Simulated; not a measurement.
# LiNbO3: interstitial H, part 2 of 3

What does interstitial H do to the electrons of LiNbO3 (R3c host)? The defect is relaxed in a supercell and its densities are compared with the perfect crystal's.

DFT PBE, scalar-relativistic, plane waves, PAW.

## 3. Relaxing the defect cell

Atoms within 3.2 Å of the site are nudged at random by about 0.03 Å, and the nearest get small starting moments, so that symmetry and spin can break.

File input.yaml:

```yaml
crystal:
  lattice:
    - [-5.1516, -2.974278, 4.623]
    - [5.1516, -2.974278, 4.623]
    - [0.0, 5.948555, 4.623]
  atoms:
    - { symbol: Li, position: [0.2815, 0.2815, 0.2815] }
    - { symbol: Li, position: [0.7815, 0.7815, 0.2815] }
    - { symbol: Li, position: [0.7815, 0.2815, 0.7815] }
    - { symbol: Li, position: [0.2786202621, 0.7761947497, 0.7876232816], spin: 0.5 }
    - { symbol: Li, position: [0.7815, 0.2815, 0.2815] }
    - { symbol: Li, position: [0.2815, 0.7815, 0.2815] }
    - { symbol: Li, position: [0.2863140083, 0.269154609, 0.7874821022] }
    - { symbol: Li, position: [0.7815, 0.7815, 0.7815] }
    - { symbol: Nb, position: [5.5e-05, 5.5e-05, 5.5e-05] }
    - { symbol: Nb, position: [0.5028129012, 0.5058554179, 0.0048242565] }
    - { symbol: Nb, position: [0.500055, 5.5e-05, 0.500055] }
    - { symbol: Nb, position: [0.0020632454, 0.5011468984, 0.4956674726] }
    - { symbol: Nb, position: [0.500055, 5.5e-05, 5.5e-05] }
    - { symbol: Nb, position: [0.0023086648, 0.5007243852, 0.0007817519], spin: 0.5 }
    - { symbol: Nb, position: [5.5e-05, 5.5e-05, 0.500055] }
    - { symbol: Nb, position: [0.500055, 0.500055, 0.500055] }
    - { symbol: O, position: [0.538975, 0.41595, 0.235335] }
    - { symbol: O, position: [0.038975, 0.91595, 0.235335] }
    - { symbol: O, position: [0.0409033888, 0.4156140957, 0.7368017598], spin: 0.5 }
    - { symbol: O, position: [0.538975, 0.91595, 0.735335] }
    - { symbol: O, position: [0.735335, 0.038975, 0.41595] }
    - { symbol: O, position: [0.2352637284, 0.5431566941, 0.4097945651] }
    - { symbol: O, position: [0.235335, 0.038975, 0.91595] }
    - { symbol: O, position: [0.735335, 0.538975, 0.91595] }
    - { symbol: O, position: [0.91595, 0.235335, 0.038975] }
    - { symbol: O, position: [0.4196155825, 0.7347433803, 0.0357539083] }
    - { symbol: O, position: [0.41595, 0.235335, 0.538975] }
    - { symbol: O, position: [0.9182224478, 0.7355535471, 0.5374371936] }
    - { symbol: O, position: [0.2391976069, 0.4181891773, 0.0327040561] }
    - { symbol: O, position: [0.735335, 0.91595, 0.038975] }
    - { symbol: O, position: [0.735335, 0.41595, 0.538975] }
    - { symbol: O, position: [0.235335, 0.91595, 0.538975] }
    - { symbol: O, position: [0.41595, 0.038975, 0.235335] }
    - { symbol: O, position: [0.91595, 0.538975, 0.235335] }
    - { symbol: O, position: [0.91595, 0.038975, 0.735335] }
    - { symbol: O, position: [0.4193851089, 0.5455644327, 0.736198032] }
    - { symbol: O, position: [0.038975, 0.235335, 0.41595] }
    - { symbol: O, position: [0.538975, 0.735335, 0.41595] }
    - { symbol: O, position: [0.538975, 0.235335, 0.91595] }
    - { symbol: O, position: [0.0354717634, 0.7403385865, 0.9146154412], spin: 0.5 }
    - { symbol: H, position: [0.1706789768, 0.5849502286, 0.8344734633], spin: 0.5 }
magnetization:
  spin_polarized: true
basis:
  ecutwfc: 420
  fft_grid_basis: typed
kpoints:
  mp_grid: { grid: [3, 3, 3] }
hamiltonian:
  xc: pbe
  pseudopotentials: { kind: paw }
scf:
  occupations: { method: gaussian, width: 0.05 }
output:
  forces: true
  stress: false
  eigenvalues: false
  bader: false
  write_density: false
  volumetric_format: npy
  populations: true
relax:
  adjacent_minimum: "off"
  max_steps: 30
  f_tol: 0.05
```

The run is started by

```sh
dft run input.yaml --threads 4 --pin off --max-ram 10240MiB --backend cpu --events-out ev --progress --plain --runs-dir out
```

Log:

```text
settings of this run that can trade accuracy for cost: output.eigenvalues: false. Do not mix this run's numbers with those of runs without the same settings; the input reference describes each key
Warning: RAYON_NUM_THREADS=4 ignored (pool sized by the plan → 4); use --threads N
Engine: dft, aarch64-unknown-linux-gnu
Pseudopotentials: kind: paw
Pseudopotential: Li, paw, valence charge 3, recommended cutoff 420 eV (normal), Li.paw
Pseudopotential: Nb, paw, valence charge 13, recommended cutoff 420 eV (normal), Nb.paw
Pseudopotential: O, paw, valence charge 6, recommended cutoff 420 eV (normal), O.paw
Pseudopotential: H, paw, valence charge 1, recommended cutoff 420 eV (normal), H.paw
Functional definition: PBE
  parameter kappa = 0.804
  parameter beta = 0.06672455060314922
  exchange = pbe_x(kappa = kappa, mu = beta*pi^2/3)
  correlation = pbe_c(beta = beta)
Crystal: 41 atoms, lattice volume = 425.010 Å³
Basis set: ecut = 420 eV, 8319 PW (Γ), exchange–correlation on 108×108×108 points (8 copies of the dense FFT grid, shifted against one another)
Bands: 179, of which v1, the nominal top of the filled ones, is band 137 counted from 1 (136 counted from 0)
Symmetry: 1 space group operations
Space group: P1 (ITA 1), of the structure as read, at distance tolerance 7.5e-5 Å
Magnetic group: BNS 1.1 (UNI 1), of the structure as read, at distance tolerance 7.5e-5 Å
k-points: 14 of 27 (time reversal used)
Non-local potential: Li, projectors of the file, l = 0: 3, l = 1: 2, l = 2: 1
Non-local potential: Nb, projectors of the file, l = 0: 3, l = 1: 2, l = 2: 2, l = 3: 1
Non-local potential: O, projectors of the file, l = 0: 2, l = 1: 2, l = 2: 1
Non-local potential: H, projectors of the file, l = 0: 2, l = 1: 1
PAW form: soft (Blöchl's): semilocal exchange-correlation on the pseudo side does not see the compensation charge
PAW one-centre angular grid: Li, 110 points (default); XC on 64 Gauss nodes
PAW one-centre angular grid: Nb, 590 points (default); XC on 64 Gauss nodes
PAW one-centre angular grid: O, 110 points (default); XC on 64 Gauss nodes
PAW one-centre angular grid: H, 110 points (default); XC on 64 Gauss nodes
Initial density: superposition of atomic densities (chi_scale 0.1, normalization cell, long waves kept (reshape's long-wave potential 0.02 eV rms))
Starting moments: Σ|m| = 2.5 μB on 5 of 41 sites
Initial wavefunctions: pseudopotential atomic-orbital guess
Functional: x = pbe(κ = 0.804, μ = 0.2195149727645171), c = pbe(β = 0.06672455060314922)
SCF iter   1: F=—  HF=-51732.800302 eV  |F-HF|=—  |Δ(HF+E_count)|=         —  Δρ=4.62e-2 (↑4.62e-2 ↓4.60e-2)  dr2=3.64e1  dr2_m=2.30e-1  M=1.000 μB ∫|m|=1.141 μB  β_m=0.30  ethr=3.10e-3  ⟨swp⟩=6.0  Hψ=17855  notcnv=0  defer=176
Mixer restart at iter 1: flushing history
preconditioner: auto → Resta (q_TF=auto, 2.534 Å⁻¹)  ε∞=4.9  [insulator: Δε(μ)=0.649 eV  Ē_g=12.704 eV  σ=0.050 eV  W_gap=1.00  n_scr=110 (ndim 8)  ℏωp=25.0 eV  f_vac=0.000  D(μ)=0.00/eV (n_scr^D=0)  ε∞_Penn≈4.9]
spin=Collinear: Resta preconditioning applied to the charge; magnetization (m = ρ↑ − ρ↓) channel mixes plain (no charge-response kernel on spin).
SCF iter   2: F=—  HF=-51727.575123 eV  |F-HF|=—  |Δ(HF+E_count)|=    5.23e0  Δρ=2.44e-2 (↑2.37e-2 ↓2.44e-2)  dr2=6.90e0  dr2_m=1.32e-1  M=1.000 μB ∫|m|=1.110 μB  β_m=0.39  ethr=3.10e-3  ⟨swp⟩=2.4  Hψ=8206  notcnv=0  defer=980
SCF iter   3: F=—  HF=-51728.968928 eV  |F-HF|=—  |Δ(HF+E_count)|=    1.39e0  Δρ=1.41e-2 (↑1.28e-2 ↓1.41e-2)  dr2=1.58e0  dr2_m=4.52e-2  M=1.000 μB ∫|m|=1.069 μB  β_m=0.69  ethr=2.53e-3  ⟨swp⟩=2.0  Hψ=6053  notcnv=0  defer=980
SCF iter   4: F=—  HF=-51730.131538 eV  |F-HF|=—  |Δ(HF+E_count)|=    1.16e0  Δρ=3.25e-3 (↑3.25e-3 ↓2.87e-3)  dr2=1.26e-1  dr2_m=1.13e-3  M=1.000 μB ∫|m|=1.044 μB  β_m=0.75  ethr=5.78e-4  ⟨swp⟩=2.0  Hψ=7924  notcnv=0  defer=980
SCF iter   5: F=—  HF=-51730.148909 eV  |F-HF|=—  |Δ(HF+E_count)|=         —  Δρ=1.25e-3 (↑1.25e-3 ↓1.24e-3)  dr2=2.81e-2  dr2_m=1.50e-4  M=1.000 μB ∫|m|=1.042 μB  β_m=0.75  ethr=4.61e-5  ⟨swp⟩=2.0  Hψ=8647  notcnv=0  defer=986
Mixer restart at iter 5: flushing history
SCF iter   6: F=—  HF=-51730.156794 eV  |F-HF|=—  |Δ(HF+E_count)|=   7.89e-3  Δρ=1.16e-3 (↑1.16e-3 ↓1.13e-3)  dr2=2.20e-2  dr2_m=2.89e-5  M=1.000 μB ∫|m|=1.042 μB  β_m=0.63  ethr=1.03e-5  ⟨swp⟩=2.0  Hψ=7701  notcnv=0  defer=986
SCF iter   7: F=—  HF=-51730.154796 eV  |F-HF|=—  |Δ(HF+E_count)|=   2.00e-3  Δρ=3.77e-4 (↑3.77e-4 ↓3.54e-4)  dr2=2.88e-3  dr2_m=1.78e-5  M=1.000 μB ∫|m|=1.042 μB  β_m=0.81  ethr=8.06e-6  ⟨swp⟩=2.0  Hψ=7317  notcnv=0  defer=986
SCF iter   8: F=—  HF=-51730.156964 eV  |F-HF|=—  |Δ(HF+E_count)|=   2.17e-3  Δρ=1.57e-4 (↑1.54e-4 ↓1.57e-4)  dr2=3.98e-4  dr2_m=3.81e-7  M=1.000 μB ∫|m|=1.042 μB  β_m=0.76  ethr=1.05e-6  ⟨swp⟩=2.0  Hψ=7714  notcnv=0  defer=986
SCF iter   9: F=—  HF=-51730.157049 eV  |F-HF|=—  |Δ(HF+E_count)|=   8.42e-5  Δρ=6.89e-5 (↑6.82e-5 ↓6.89e-5)  dr2=8.82e-5  dr2_m=7.93e-8  M=1.000 μB ∫|m|=1.042 μB  β_m=0.75  ethr=1.46e-7  ⟨swp⟩=2.0  Hψ=7442  notcnv=0  defer=986
SCF iter  10: F=-51730.157072 eV  HF=-51730.157074 eV  |F-HF|=2.32e-6  |Δ(HF+E_count)|=   2.56e-5  Δρ=2.99e-5 (↑2.95e-5 ↓2.99e-5)  dr2=1.40e-5  dr2_m=1.05e-8  M=1.000 μB ∫|m|=1.042 μB  ethr=2.29e-8  ⟨swp⟩=1.4  Hψ=12854  notcnv=0
SCF 1 converged in 10 iterations: F = -51730.157072 eV  dr2 = 1.40e-5
relax step   1: F+E_penalty+E_count = -51730.15707184 eV  Δ(F+E_penalty+E_count) = +0.000e0 eV  max|allowed force component| = 1.811e0 eV/Å  Δτ_max = 0.0000 Å  (10 SCF iters, dr2 threshold 6.25e-5 eV, accepted)
[... from here on, the SCF cycles and remarks between the steps are left out, and one step in 2 is shown ...]
relax step   2: F+E_penalty+E_count = -51730.59460097 eV  Δ(F+E_penalty+E_count) = -4.375e-1 eV  max|allowed force component| = 5.198e-1 eV/Å  Δτ_max = 0.1226 Å  (8 SCF iters, dr2 threshold 1.00e-4 eV, accepted)
relax step   4: F+E_penalty+E_count = -51730.81426778 eV  Δ(F+E_penalty+E_count) = -1.117e-1 eV  max|allowed force component| = 3.559e-1 eV/Å  Δτ_max = 0.1925 Å  (8 SCF iters, dr2 threshold 1.48e-5 eV, accepted)
relax step   6: F+E_penalty+E_count = -51731.68379157 eV  Δ(F+E_penalty+E_count) = -6.639e-1 eV  max|allowed force component| = 2.107e0 eV/Å  Δτ_max = 0.1949 Å  (13 SCF iters, dr2 threshold 1.00e-4 eV, accepted)
relax step   8: F+E_penalty+E_count = -51732.39973885 eV  Δ(F+E_penalty+E_count) = -6.488e-1 eV  max|allowed force component| = 9.670e-1 eV/Å  Δτ_max = 0.1684 Å  (7 SCF iters, dr2 threshold 1.00e-4 eV, accepted)
relax step  10: F+E_penalty+E_count = -51732.59480361 eV  Δ(F+E_penalty+E_count) = -1.078e-1 eV  max|allowed force component| = 2.724e-1 eV/Å  Δτ_max = 0.0604 Å  (6 SCF iters, dr2 threshold 1.00e-4 eV, accepted)
relax step  12: F+E_penalty+E_count = -51732.61972441 eV  Δ(F+E_penalty+E_count) = -2.492e-2 eV  max|allowed force component| = 9.751e-2 eV/Å  Δτ_max = 0.0477 Å  (14 SCF iters, accepted)
relax step  14: F+E_penalty+E_count = -51732.62413387 eV  Δ(F+E_penalty+E_count) = -1.541e-3 eV  max|allowed force component| = 3.685e-2 eV/Å  Δτ_max = 0.0158 Å  (10 SCF iters, accepted)
SCF converged after 10 iterations
Magnetization: -0.0000 μB (136.5000 up, 136.5000 down)
Absolute magnetization: 0.0000 μB (∫|ρ↑−ρ↓|, with the PAW one-centre terms)
Spin contamination: 0.0000 ħ² per cell (⟨S²⟩ above its minimum at these occupations)
Per-site moments (μB) at R_I (Å): [(-1.316654123101101e-10, 0.8243958379289571), (-2.9441782835959653e-11, 0.8406069863186322), (-9.81248079619102e-11, 0.8301602849760658), (1.6331429440157585e-9, 0.8304276704138078), (-9.760083985769842e-11, 0.8223815595443245), (-1.2790781470282961e-10, 0.837622109756255), (-3.156991451868529e-9, 0.7897853479307044), (9.566852184935776e-11, 0.8364619143291478), (1.0513236604262409e-10, 0.7783633727720543), (-1.9513500443573626e-8, 0.7843417549211168), (-3.815849382462041e-8, 0.7750968631529896), (-5.7750304212424106e-8, 0.7894944681331455), (-2.2439490364773012e-8, 0.7763711423639509), (1.0550956086650961e-8, 0.7896699250253576), (-1.5531126392361708e-8, 0.7773541048188203), (-1.0740369581436194e-7, 0.7775127184155246), (1.2073102918090077e-8, 0.794201992990549), (2.984797165881338e-9, 0.7783633727720543), (1.4414926561995008e-8, 0.7084254965628823), (1.007378759145801e-9, 0.7809055581854895), (4.576013381321452e-9, 0.7750968631529896), (1.8495618307487213e-8, 0.7980888647495133), (-3.2705899116850883e-9, 0.7845051091750193), (-4.1711226646249825e-9, 0.7876566827076669), (-7.238403513908335e-9, 0.7938542582905712), (-6.170951321941215e-9, 0.7843417549211168), (1.3665742079380886e-8, 0.7835416827073362), (1.3993322275712315e-8, 0.7894944681331455), (-9.963347094902807e-10, 0.7896699250253576), (5.617076282821218e-10, 0.7763711423639509), (3.3686590824609217e-8, 0.7915492643590946), (9.036999893430414e-9, 0.7773541048188203), (4.285352988026813e-9, 0.7774258813661699), (2.259134188405257e-8, 0.7974175312002364), (4.520885482405487e-9, 0.7798384516369254), (5.715891880479661e-9, 0.41292732978188856), (9.33577533963995e-9, 0.7873401913035015), (2.364555306364422e-8, 0.7775127184155246), (-9.971144632196278e-11, 0.789215669051112), (5.90571843058478e-10, 0.7947140309536882), (-5.045459612653994e-10, 0.41292732978188856)]
Free energy (F): -51732.624134 eV
Harris-Foulkes:  -51732.624134 eV  (|F-HF|=4.45e-8)
Internal energy: -51732.618546 eV  (E = F + TS)
E sigma→0 (E₀):  -51732.621340 eV
Entropy (-TS):   -0.005588 eV (-0.136 meV/atom)
Fermi energy:    10.708872 eV
--- Per-component energies (eV) ---
  E_band       = -2070.036501
  E_kinetic    = 7564.405897
  E_local      = -17017.725451  (includes V_loc(G=0)·N_el)
  E_nonlocal   = 1804.493649
  E_hartree    = 5741.818115
  E_xc         = -3281.519148
  E_vxc        = -4099.431053  (∫ρ·V_xc dr)
  E_paw        = -28538.136666  (= ΣΔE_a)
  E_vpaw       = -1805.474748  (= ΣTr[D̂ρ^β])
  E_aug_tail   = 0.058031  (compensation charges beyond the density's cutoff)
  E_ewald      = -18006.012973
  E_smearing   = -0.005588  (= −TS)
  E_closure    = -0.000000  (closes the sum)
  Σ components = -51732.624134   (vs F -51732.624134, Δ=0.00e0)
--- Forces (eV/Å), atoms counted from 1 ---
  atom   1  Li    -0.00657762    -0.00654301    -0.00061710
  atom   2  Li     0.00417205    -0.00101435    -0.00501182
  atom   3  Li    -0.00324736     0.00374015    -0.00463244
  atom   4  Li     0.00008813    -0.00198937    -0.00182053
  atom   5  Li     0.00398176    -0.00034145    -0.00533194
  atom   6  Li    -0.00426857    -0.00525432    -0.00279255
  atom   7  Li     0.00243999     0.00689367    -0.00393775
  atom   8  Li     0.00341996    -0.00036890    -0.00040652
  atom   9  Nb     0.03164913     0.00366449     0.02745933
  atom  10  Nb    -0.01068280     0.01309185    -0.02897984
  atom  11  Nb    -0.02879803    -0.02506445    -0.02896060
  atom  12  Nb    -0.02054319     0.00188285     0.02832926
  atom  13  Nb    -0.02215339    -0.00491705    -0.02563859
  atom  14  Nb     0.03134099     0.01076511     0.03684650
  atom  15  Nb    -0.00776677     0.01051534     0.00166718
  atom  16  Nb    -0.02815001     0.02128590    -0.02379603
  atom  17  O      0.00846901    -0.00057694     0.01358994
  atom  18  O     -0.00271671     0.00583794    -0.00477604
  atom  19  O     -0.00918689    -0.01494207    -0.01737669
  atom  20  O      0.01125025     0.00965661     0.00746317
  atom  21  O      0.01109504     0.00155589    -0.00214035
  atom  22  O      0.01250424     0.00341594    -0.00866518
  atom  23  O     -0.00390444     0.00527265    -0.00250433
  atom  24  O     -0.01237555    -0.00910749     0.00780096
  atom  25  O     -0.02142822     0.00171588    -0.00850845
  atom  26  O      0.01356891    -0.00411301     0.01605436
  atom  27  O      0.01341628    -0.01288555     0.02287828
  atom  28  O      0.00093675    -0.00891779    -0.00234904
  atom  29  O     -0.00190203     0.00239125    -0.00165760
  atom  30  O     -0.00708133     0.00428880     0.00476703
  atom  31  O      0.00136473    -0.00333157    -0.00644207
  atom  32  O      0.01270487     0.00580220     0.00273858
  atom  33  O      0.00278019     0.01061388     0.01248261
  atom  34  O     -0.00212601    -0.00926741    -0.01288134
  atom  35  O     -0.00600956    -0.00528056    -0.00868732
  atom  36  O     -0.00882560     0.00329810     0.01451000
  atom  37  O      0.01533085    -0.01866565     0.00773517
  atom  38  O      0.01310852    -0.00752956     0.01464743
  atom  39  O      0.01820931     0.00193861     0.01915265
  atom  40  O     -0.01420548     0.00479000    -0.01880989
  atom  41  H      0.01012934     0.00771312    -0.01139079
  max |Σ_I F_I| component: 1.97e-5 eV/Å
--- Relaxed structure (14 steps of the walk, 13 accepted, 0 SCFs on fresh bases) ---
  F+E_penalty+E_count = -51732.62413387 eV   max|allowed force component| = 3.685e-2 eV/Å
  atoms:
    - { symbol: Li, position: [0.2671972111646624, 0.2776270268516681, 0.28377554095550883] }
    - { symbol: Li, position: [0.7834164637772355, 0.7845710385167934, 0.28538459679173867] }
    - { symbol: Li, position: [0.7720124683157374, 0.27931166622656906, 0.7856740808791447] }
    - { symbol: Li, position: [0.28194586868456156, 0.804209327930868, 0.7889942819371157] }
    - { symbol: Li, position: [0.7912135473285331, 0.27523343028738434, 0.2790661210725431] }
    - { symbol: Li, position: [0.2762522902209028, 0.7825171045358927, 0.2858333539454905] }
    - { symbol: Li, position: [0.27788362886760043, 0.2536975389834833, 0.7765539908215822] }
    - { symbol: Li, position: [0.7790324042736922, 0.7794516052902613, 0.7829433710488173] }
    - { symbol: Nb, position: [-0.0026636671321169005, -0.00427664290775538, 0.001891925839936636] }
    - { symbol: Nb, position: [0.493251402677469, 0.4983082418640576, -0.0014337534346158254] }
    - { symbol: Nb, position: [0.5007757275859406, 0.0007126350990779295, 0.5016770606963609] }
    - { symbol: Nb, position: [-0.008493973935813248, 0.5013290001974811, 0.49541029182684526] }
    - { symbol: Nb, position: [0.4977926768904145, -0.0009936107797954008, 0.005847603996131573] }
    - { symbol: Nb, position: [-0.004427393164907895, 0.4966087179656751, -0.003008279360516536] }
    - { symbol: Nb, position: [-0.002113444902408501, -0.002094423967139214, 0.5055999140669492] }
    - { symbol: Nb, position: [0.5012587483723923, 0.49625018310327446, 0.4768692158590002] }
    - { symbol: O, position: [0.5500752386470926, 0.4141732264824657, 0.23619075156356736] }
    - { symbol: O, position: [0.04118577585606803, 0.9197861931109422, 0.2395130792258044] }
    - { symbol: O, position: [0.061660381858222924, 0.4257586701911259, 0.737565194625899] }
    - { symbol: O, position: [0.5410295398356697, 0.9173200259612496, 0.7390190305149535] }
    - { symbol: O, position: [0.7343118591238039, 0.04456338187193176, 0.41484066565203614] }
    - { symbol: O, position: [0.23659145743714421, 0.5415336518780942, 0.41917661717169763] }
    - { symbol: O, position: [0.2350921532703855, 0.03806238403554285, 0.9171701328081516] }
    - { symbol: O, position: [0.7323503974907576, 0.5401896962819264, 0.9143908506147673] }
    - { symbol: O, position: [0.9151574880477796, 0.23803855396512089, 0.04125171750919948] }
    - { symbol: O, position: [0.4165510182466113, 0.7366146696387277, 0.04730800945680397] }
    - { symbol: O, position: [0.4150885309406813, 0.2375080436800155, 0.5455704597215387] }
    - { symbol: O, position: [0.9112633582251359, 0.7405024533507693, 0.544195680213788] }
    - { symbol: O, position: [0.23443762168911197, 0.4202714214490416, 0.050951846473163115] }
    - { symbol: O, position: [0.7338013689702255, 0.9179713990374454, 0.04801040455180805] }
    - { symbol: O, position: [0.7335281938252975, 0.42213405123706704, 0.5547697842495225] }
    - { symbol: O, position: [0.23491872474627784, 0.917990208429197, 0.5460026541011079] }
    - { symbol: O, position: [0.4107692359516377, 0.046513741944605336, 0.23926484964265532] }
    - { symbol: O, position: [0.9163683168267879, 0.5455203552531577, 0.2391266289779066] }
    - { symbol: O, position: [0.9114963223543724, 0.0474112506970904, 0.7395442171741677] }
    - { symbol: O, position: [0.3883929687858116, 0.5532248967701122, 0.7365562811908777] }
    - { symbol: O, position: [0.03552915981647309, 0.2375462592792335, 0.42056482768966175] }
    - { symbol: O, position: [0.5401866164262662, 0.7379834855091318, 0.41676670857702325] }
    - { symbol: O, position: [0.5343034813380773, 0.23791469731183224, 0.9153853841490963] }
    - { symbol: O, position: [0.03689373927102846, 0.7397892923197971, 0.9186391721930603] }
    - { symbol: H, position: [0.2604257772953838, 0.5259013536165801, 0.7331630192097112] }
--- Löwdin populations: 41 sites ---
  site symbol       q [e]    m [muB]
     0     Li      2.2597    -0.0000
     1     Li      2.2612    -0.0000
     2     Li      2.2631    -0.0000
     3     Li      2.2621     0.0000
     4     Li      2.2594    -0.0000
     5     Li      2.2609    -0.0000
     6     Li      2.2559    -0.0000
     7     Li      2.2616     0.0000
     8     Nb     11.4929     0.0000
     9     Nb     11.5088    -0.0000
    10     Nb     11.4911    -0.0000
    11     Nb     11.5334    -0.0000
    12     Nb     11.4900    -0.0000
    13     Nb     11.5204     0.0000
    14     Nb     11.4945    -0.0000
    15     Nb     11.5349    -0.0000
    16      O      6.6264     0.0000
    17      O      6.6900     0.0000
    18      O      6.7320     0.0000
    19      O      6.7011     0.0000
    20      O      6.6924     0.0000
    21      O      6.6995     0.0000
    22      O      6.7328    -0.0000
    23      O      6.6983    -0.0000
    24      O      6.7114    -0.0000
    25      O      6.6893    -0.0000
    26      O      6.7063     0.0000
    27      O      6.7009     0.0000
    28      O      6.6893    -0.0000
    29      O      6.6795     0.0000
    30      O      6.6897     0.0000
    31      O      6.6940     0.0000
    32      O      6.6897     0.0000
    33      O      6.6910     0.0000
    34      O      6.6965     0.0000
    35      O      6.7179     0.0000
    36      O      6.7124     0.0000
    37      O      6.6771     0.0000
    38      O      6.7054     0.0000
    39      O      6.6980    -0.0000
    40      H      0.6527     0.0000
  spilling = 0.005408 (of n_electrons = 273.000000)
settings of this run that can trade accuracy for cost: output.eigenvalues: false. Do not mix this run's numbers with those of runs without the same settings; the input reference describes each key
```

Run time: 24 min. Hardware: 4 threads of Arm Neoverse V1, shared host; peak memory 2.9 GiB.

```csv
step,energy from step 1 (eV),largest force component (eV/Å)
1,0.000,1.811
2,-0.438,0.520
3,-0.545,0.423
4,-0.657,0.356
5,-0.863,0.991
6,-1.527,2.107
7,-1.594,4.768
8,-2.243,0.967
9,-2.330,1.310
10,-2.438,0.272
11,-2.253,0.918
12,-2.463,0.098
13,-2.466,0.072
14,-2.467,0.037
```

[end of part 2 of 3]
